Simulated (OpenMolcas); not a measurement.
# Ni²⁺ among point charges: CASSCF levels and susceptibility, part 2 of 2

How does a field of 6 point charges split the states of Ni²⁺, and what χT follows?

OpenMolcas 26.06; ANO-RCC-VDZP, DKH2, active space 8 electrons in 5 orbitals (3d), orbitals: per spin and parity. Surroundings: 6 point charges of -1.76 e arranged as a trigonal prism (D3h), 1.67 Å from the ion, with a polar angle of 42.2° against the regular 49.1°. The active orbitals were held to one l. Earlier steps stand in the parts before.

### Step 5. RASSI: spin-orbit coupling between the states

a.inp

```
&RASSI
NrOfJobIphs=2 10 15
1 2 3 4 5 6 7 8 9 10
1 2 3 4 5 6 7 8 9 10 11 12 13 14 15
IphNames
JOB001
JOB002
EJob
SpinOrbit
DIPRint=1.0
SOCoupling=1000.0
Subsets=2
Property=9
'ANGMOM' 1 'ANGMOM' 2 'ANGMOM' 3 'MLTPL  1' 1 'MLTPL  1' 2 'MLTPL  1' 3
'AMFI' 1 'AMFI' 2 'AMFI' 3
SOProperty=3
'ANGMOM' 1 'ANGMOM' 2 'ANGMOM' 3
```

Standard output:

```text
SPIN-FREE ENERGIES:
  (Shifted by EMIN (a.u.) =      -1524.9617063218)

 SF State       Relative EMIN(au)   Rel lowest level(eV)    D:o, cm**(-1)      L_eff

     1             0.0000000000        0.0000000000              0.0000         2.9
     2             0.0195853408        0.5329442724           4298.4854         2.8
     3             0.0195853708        0.5329450902           4298.4920         2.8
     4             0.0643819877        1.7519231340          14130.2130         3.0
     5             0.0643819877        1.7519231340          14130.2130         3.0
     6             0.0665430579        1.8107288511          14604.5131         3.0
     7             0.0665430630        1.8107289906          14604.5142         3.0
    11             0.0815097616        2.2179936052          17889.3249         2.7
    12             0.0815097616        2.2179936052          17889.3249         2.7
    13             0.0950454709        2.5863190192          20860.0697         3.3
    14             0.0950455024        2.5863198770          20860.0766         3.3
    15             0.1013894661        2.7589479223          22252.4157         3.6
     8             0.1228387800        3.3426134894          26959.9960         1.4
     9             0.1228387845        3.3426136100          26959.9969         1.4
    16             0.1330070140        3.6193052318          29191.6654         2.4
    17             0.1462243794        3.9789680661          32092.5418         2.9
    18             0.1462243803        3.9789680920          32092.5420         2.9
    19             0.1601338249        4.3574633593          35145.3122         3.5
    20             0.1601338290        4.3574634721          35145.3131         3.5
    21             0.1765311573        4.8036575070          38744.1107         4.0
    22             0.1765311573        4.8036575070          38744.1107         4.0
    10             0.2158929381        5.8747461272          47383.0230         1.3
    23             0.2502741117        6.8103055201          54928.8184         4.0
    24             0.2502741117        6.8103055201          54928.8184         4.0
    25             0.3521143947        9.5815207969          77280.1770         0.5
     Dipole printing threshold changed to   1.00000000E+00

++ Dipole transition strengths (spin-free states):
   -----------------------------------------------
     for osc. strength at least  1.00000000E+00

  ( Max oscillator strength is only    2.1352373250095661E-036 )
--
Eigenvalues of complex Hamiltonian:
   -----------------------------------
  (Shifted by EMIN (a.u.) =      -1524.9617063218)

 SO State       Relative EMIN(au)   Rel lowest level(eV)    D:o, cm**(-1)     J-value

     1            -0.0012637060        0.0000000000              0.0000         3.5
     2            -0.0007710643        0.0134054636            108.1224         3.2
     3            -0.0007710634        0.0134054879            108.1226         3.2
     4             0.0176229463        0.5139319895           4145.1410         2.9
     5             0.0176229463        0.5139319912           4145.1411         2.9
     6             0.0199745852        0.5779233447           4661.2661         2.8
     7             0.0199746141        0.5779241327           4661.2725         2.8
     8             0.0211404574        0.6096483444           4917.1455         2.8
     9             0.0219823842        0.6325583383           5101.9271         2.3
    10             0.0597827648        1.6611590971          13398.1517         1.6
    11             0.0597827648        1.6611590971          13398.1517         1.6
    12             0.0611141981        1.6973892406          13690.3675         2.8
    13             0.0611141981        1.6973892406          13690.3675         2.8
    14             0.0647200977        1.7955107697          14481.7710         2.8
    15             0.0647201009        1.7955108559          14481.7717         2.8
    16             0.0668200888        1.8526544361          14942.6658         1.4
    17             0.0668200888        1.8526544361          14942.6658         1.4
    18             0.0692644437        1.9191687237          15479.1397         2.5
    19             0.0692644439        1.9191687290          15479.1397         2.5
    20             0.0696056717        1.9284540091          15554.0305         1.3
    21             0.0696056733        1.9284540524          15554.0309         1.3
    22             0.0827134698        2.2851353674          18430.8597         2.0
    23             0.0827134701        2.2851353756          18430.8598         2.0
    24             0.0953016650        2.6276776070          21193.6492         3.2
    25             0.0953016958        2.6276784476          21193.6560         3.2
    26             0.1015750243        2.7983844119          22570.4924         3.6
    27             0.1215080271        3.3407890492          26945.2809         1.4
    28             0.1215080271        3.3407890490          26945.2809         1.4
    29             0.1224314595        3.3659169239          27147.9508         1.7
    30             0.1224314635        3.3659170339          27147.9517         1.7
    31             0.1230584351        3.3829777993          27285.5561         1.6
    32             0.1241928533        3.4138468916          27534.5321         1.4
    33             0.1341157362        3.6838622924          29712.3532         2.3
    34             0.1468299082        4.0298325370          32502.7914         2.8
    35             0.1468299090        4.0298325588          32502.7916         2.8
    36             0.1604627504        4.4008010700          35494.8544         2.9
    37             0.1604627545        4.4008011825          35494.8553         2.9
    38             0.1766127460        4.8402648401          39039.3687         2.8
    39             0.1766127460        4.8402648401          39039.3687         2.8
    40             0.2158426116        5.9077638642          47649.3290         1.7
    41             0.2160081457        5.9122682765          47685.6596         1.5
Weights of the five most important spin-orbit-free states for each spin-orbit state.

 SO State  Total energy (au)           Spin-free states, spin, and weights
 -------------------------------------------------------------------------------------------------------
    1        -0.001264       1 1.0  0.9494    2 1.0  0.0249    3 1.0  0.0249   15 0.0  0.0003   16 0.0  0.0003
    2        -0.000771       1 1.0  0.9672    2 1.0  0.0315   14 0.0  0.0012    6 1.0  0.0000    7 1.0  0.0000
    3        -0.000771       1 1.0  0.9672    3 1.0  0.0315   13 0.0  0.0012    7 1.0  0.0000    6 1.0  0.0000
    4         0.017623       2 1.0  0.4963    3 1.0  0.4963    6 1.0  0.0044   12 0.0  0.0029    4 1.0  0.0000
    5         0.017623       2 1.0  0.4963    3 1.0  0.4963    7 1.0  0.0044   11 0.0  0.0029    5 1.0  0.0000
    6         0.019975       2 1.0  0.9638    1 1.0  0.0316    6 1.0  0.0021    7 1.0  0.0021   18 0.0  0.0004
    7         0.019975       3 1.0  0.9638    1 1.0  0.0316    7 1.0  0.0021    6 1.0  0.0021   17 0.0  0.0004
    8         0.021140       3 1.0  0.5000    2 1.0  0.5000    8 1.0  0.0000    9 1.0  0.0000    6 1.0  0.0000
    9         0.021982       3 1.0  0.4733    2 1.0  0.4733    1 1.0  0.0498   15 0.0  0.0021   16 0.0  0.0015
   10         0.059783       4 1.0  0.4999    5 1.0  0.4999   24 0.0  0.0001   23 0.0  0.0001   12 0.0  0.0000
   11         0.059783       4 1.0  0.4999    5 1.0  0.4999   23 0.0  0.0001   24 0.0  0.0001   12 0.0  0.0000
   12         0.061114       6 1.0  0.2849    7 1.0  0.2849    5 1.0  0.2420    4 1.0  0.1875   22 0.0  0.0003
```

Time for these steps: 7.9 s (1 thread, shared host).

Spin-free states, with their symmetry labels:

```
  state  degeneracy  E (cm-1)  free-ion L (%)
    3A2           1         0          F (91)
     3E           2      4298          F (86)
triplet           2     14130         F (100)
     3E           2     14605         F (100)
     1E           2     17889          D (70)
     1E           2     20860          G (60)
    1A1           1     22252          G (78)
     3E           2     26960          P (86)
    1A1           1     29192          D (69)
     1E           2     32093          D (60)
     1E           2     35145          G (70)
singlet           2     38744         G (100)
    3A2           1     47383          P (91)
     1E           2     54929         G (100)
    1A1           1     77280          S (89)
```

With spin-orbit coupling:

```
E (cm-1)  Degeneracy  Label  2S+1                g
     0.0           1     A1     3                 
   108.1           2      E     3   0.00 0.00 3.94
    4145           2      E     3   0.00 0.00 5.99
    4661           2      E     3   0.00 0.00 2.06
    4917           1     A2     3                 
    5102           1     A1     3                 
   13398           2      E     3  0.00 0.00 10.00
   13690           2            3   0.00 0.00 7.14
   14482           2      E     3   0.00 0.00 3.30
   14943           2            3   0.00 0.00 6.86
   15479           2      E     3   0.00 0.00 0.03
   15554           2      E     3   0.00 0.00 2.86
   18431           2      E     1   0.00 0.00 3.86
   21194           2      E     1   0.00 0.00 1.98
   22570           1     A1     1                 
   26945           2      E     3   0.00 0.00 5.98
   27148           2      E     3   0.00 0.00 2.00
   27286           1     A1     3                 
   27535           1     A2     3                 
   29712           1     A1     1                 
   32503           2      E     1   0.00 0.00 2.00
   35495           2      E     1   0.00 0.00 4.01
   39039           2            1   0.00 0.00 6.00
   47649           1     A1     3
```

Labels of spin-orbit levels are those of the rotation subgroup (D3 for D3h). Principal g values are given for doublets only; a zero marks a field direction without first-order Zeeman splitting.

Powder χT (cm³ K/mol): 0.05 at 2 K, 0.12 at 5 K, 0.24 at 10 K, 0.49 at 20 K, 1.11 at 50 K, 1.51 at 100 K, 1.62 at 150 K, 1.66 at 200 K, 1.69 at 250 K, 1.71 at 300 K.

Orbitals of the lowest block (energies include the constant potential of the surroundings):

```
shell     space  energy (hartree)  mean occupation  ⟨r²⟩ (bohr²)
   1s  inactive         -306.1856            2.000       0.00389
   2s  inactive          -36.0358            2.000        0.0700
   2p  inactive          -30.5000            6.000        0.0566
   3s  inactive           -2.4351            2.000         0.633
   3p  inactive           -0.7402            6.000         0.717
   3d      RAS2                              8.000          1.31
```

### Step 6. Results

This closing draws on all 2 parts.

| quantity | value |
| --- | --- |
| method | CASSCF |
| spin-free ground state | 3A2, 1-fold in its orbital part |
| first state of the same spin within the active space | 3E at 4300 cm⁻¹ |
| lowest level | 1-fold A1 |
| next level | 108.1 cm⁻¹ |
| χT at 300 K | 1.71 cm³ K/mol |
| effective moment at 300 K | 3.70 μB |

What this shows: The spin-free ground state (3A2) comes to 91 % from free-ion F terms and keeps the highest spin of the shell. χT at 300 K is 1.71, against 1.00 cm³ K/mol for the spin alone, so orbital moment adds to it. The field of point charges can differ much from that of real complexes. This is an electrostatic model: the charges have no orbitals.

Timing: the OpenMolcas run behind this took 7.9 s (wall time) on one thread (processor not recorded). Command: `OMP_NUM_THREADS=1 MOLCAS_MEM=1689 MOLCAS_PROJECT=a pymolcas a.inp > a.log`.
